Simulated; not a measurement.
# ScIn3 (Pm-3m): relaxation of cell and ions, by script

Wanted for ScIn3 (Pm-3m): a relaxation of cell and ions.

Program: an electronic-structure code through its Python package. Level of theory: DFT PBEsol, plane waves, PAW. These are calculated values, not measurements.

### 1 The system

Symmetry: Pm-3m, No. 221, cubic system. Conventional cell: a = 4.460 Å, b = 4.460 Å, c = 4.460 Å, α = 90.00°, β = 90.00°, γ = 90.00°. Sc (site symmetry m-3m) is surrounded by 12 In at 3.15 Å. Around In (site symmetry 4/mmm) lie 4 Sc at 3.15 Å and 8 In at 3.15 Å.

The script holds or builds the structure itself.

### 2 The script

The input, vcrelax.py:

```python
# -*- coding: utf-8 -*-
"""Cell relaxation of ScIn3."""

import dft as az
import matplotlib.pyplot as plt
import numpy as np

def edges_and_angles(cell):
    cell = np.asarray(cell)
    a, b, c = np.linalg.norm(cell, axis=1)
    cosines = cell[1] @ cell[2] / (b * c), cell[0] @ cell[2] / (a * c), cell[0] @ cell[1] / (a * b)
    return (a, b, c, *np.degrees(np.arccos(cosines)))


def main():
    vectors = np.array([
        [4.46, 0.0, 0.0],
        [0.0, 4.46, 0.0],
        [0.0, 0.0, 4.46],
    ])
    cell = (
        az.Lattice.of(vectors)
        .atom("Sc", (0.0, 0.0, 0.0))
        .atom("In", (0.0, 0.5, 0.5))
        .atom("In", (0.5, 0.0, 0.5))
        .atom("In", (0.5, 0.5, 0.0))
    )

    # edges free, angles fixed
    setup = cell.calculation()
    setup = setup.functional(az.Functional.PBESOL)
    setup = setup.kpoints(spacing=0.32)
    setup = setup.pseudopotentials("paw")
    setup = setup.basis(420).occupations("Fermi-Dirac", width=0.15)
    setup = setup.scf(tolerance=1e-08)
    setup = setup.relax(force_tolerance=0.02, fix_cell=["angles"])
    steps = []


    def follow(event):
        if event["event"] != "relax_step":
            return
        row = event["data"]
        steps.append(row)
        print(f"step {row['step']:3d}  E = {row['lagrangian_ev']:.5f} eV  largest force component = {row['allowed_force_max_ev_ang']:.4f} eV/A  P = {row['pressure_gpa']:.3f} GPa")


    result = setup.session().plan(threads=1).execute(on_event=follow)
    summary = result.report

    first, last = steps[0], steps[-1]
    symbols = [site.symbol for site in result.lattice.sites]
    print(f"energy gained {first['lagrangian_ev'] - last['lagrangian_ev']:.4f} eV in {len(steps) - 1} steps")
    for label, vectors in (("before", first["cell_ang"]), ("after", result.lattice.cell_ang)):
        print(label, "a b c (A) {:.4f} {:.4f} {:.4f}  angles {:.2f} {:.2f} {:.2f}".format(*edges_and_angles(vectors)), f" V = {abs(np.linalg.det(vectors)):.3f} A^3")
    print("final stress xx yy zz (GPa, compression positive):", np.round(np.diag(summary["stress_gpa"]), 3) + 0.0)

    print("relaxed fractional positions")
    for site in result.lattice.sites:
        print(f"  {site.symbol:2s}", " ".join(f"{v % 1:8.5f}" for v in np.round(site.position_frac, 5)))

    fig, (top, bottom) = plt.subplots(2, 1, sharex=True, figsize=(4.5, 4))
    top.plot([s["lagrangian_ev"] - last["lagrangian_ev"] for s in steps], "o-")
    top.set_ylabel("E - E(final) (eV)")
    bottom.semilogy([max(s["allowed_force_max_ev_ang"], 1e-6) for s in steps], "s-")
    bottom.set(xlabel="step", ylabel="largest force (eV/A)")
    fig.tight_layout()
    fig.savefig("relax.png", dpi=100)

    energy = summary["free_energy_ev"]
    print("ScIn3: {:.6f} eV = {:.6f} Ry = {:.6f} Ha".format(energy, energy / 13.605693, energy / 27.211386))
    print("Fermi level {:.4f} eV, {} k-points, {} symmetry operations".format(summary["fermi_energy_ev"], summary["n_kpoints"], summary["n_symmetry_ops"]))


if __name__ == "__main__":
    main()
```

### 3 Running it

On the command line:

```
$ python vcrelax.py
```

Output:

```text
DeckWarning: relax.cell: scf.convergence.dr2_threshold = 1e-8 eV is looser than the 4e-10 eV advised for a relaxation that steers and ends on the stress (1e-10 eV for each atom of the cell: 4). What an SCF threshold leaves in a stress goes as its square root, [...]
step   1  E = -18689.15621 eV  largest force component = 0.0000 eV/A  P = -0.216 GPa
step   2  E = -18689.15646 eV  largest force component = 0.0000 eV/A  P = 0.117 GPa
step   3  E = -18689.15648 eV  largest force component = 0.0000 eV/A  P = -0.001 GPa
step   4  E = -18689.15641 eV  largest force component = 0.0000 eV/A  P = -0.001 GPa
energy gained 0.0002 eV in 3 steps
before a b c (A) 4.4600 4.4600 4.4600  angles 90.00 90.00 90.00  V = 88.717 A^3
after a b c (A) 4.4550 4.4550 4.4550  angles 90.00 90.00 90.00  V = 88.418 A^3
final stress xx yy zz (GPa, compression positive): [-0.001 -0.001 -0.001]
relaxed fractional positions
  Sc  0.00000  0.00000  0.00000
  In  0.00000  0.50000  0.50000
  In  0.50000  0.00000  0.50000
  In  0.50000  0.50000  0.00000
ScIn3: -18689.156408 eV = -1373.627673 Ry = -686.813836 Ha
Fermi level 12.1462 eV, 10 k-points, 48 symmetry operations
```

(Warnings from the package without file and line, shortened.)

Wall time 3.9 s (1 thread of Intel Xeon 6975P-C (Granite Rapids), shared host); peak memory 0.49 GiB.

Lines on the test bed's own set-up are left out of the output.

### 4 Size and end state of the run

The report of the run holds:

```tsv
item	value
SCF cycles in all	21
k-points solved	10
plane waves	1743
bands	31
valence electrons	50
free energy (eV)	-18689.15641
Fermi level (eV)	12.146
lowest empty less highest filled level on the mesh, by band count (eV)	-2.184
pressure (GPa; positive when compressed)	0.00
```

### 5 The relaxation, step by step

Step by step:

```
step  E - E(step 1) (eV/cell)  largest force component (eV/Å)  pressure (GPa)  volume (Å³)
   1                   0.0000                          0.0000           -0.22        88.72
   2                  -0.0002                          0.0000            0.12        88.26
   3                  -0.0003                          0.0000            0.00        88.42
   4                  -0.0002                          0.0000            0.00        88.42
```

Step 1 is the start. Step 4 repeats the geometry before it on a plane-wave basis chosen anew for that cell, so its energy need not be comparable with the rows above.

|  | before | after | change |
| --- | --- | --- | --- |
| a (Å) | 4.460 | 4.455 | -0.1 % |
| b (Å) | 4.460 | 4.455 | -0.1 % |
| c (Å) | 4.460 | 4.455 | -0.1 % |
| volume (Å³/atom) | 22.18 | 22.10 | -0.3 % |
| shortest distance (Å) | 3.154 | 3.150 | -0.1 % |
| space group (0.01 Å) | Pm-3m | Pm-3m | same |

The run keeps the 48 symmetry operations of the start, so it could not have lowered the symmetry.

### 6 What came out

| quantity | value |
| --- | --- |
| free energy | -18689.1564 eV (-4672.2891 eV/atom) |
| moves of the relaxation | 2 |
| energy gained (ahead of the last change of basis) | 0.1 meV/atom |
| last largest force component | 0.0000 eV/Å |
| relaxed conventional cell | a = 4.455 Å, b = 4.455 Å, c = 4.455 Å, α = 90.00°, β = 90.00°, γ = 90.00° |
| space group at the end | Pm-3m |

Over 2 moves the cell shrank by 0.3 % in volume, and the space group stayed Pm-3m. Reading the output:
- Forces vanish by symmetry, so the ions can't move, and the end may be a saddle.
- The mesh is modest for a metal, so energies can be off by several to tens of meV an atom and pressures by half a GPa or more; differences at equal mesh fare better.
- Only differences from the Fermi energy are physical; the zero of the scale is a convention.
- Energies along a relaxation are free energies. Rows at an unchanged volume are solved on a plane-wave basis chosen afresh for that cell, so the energy jumps there and such rows are no steps of the walk.
- The smearing is wide enough that free energy and stress hold a thermal part of the electrons.
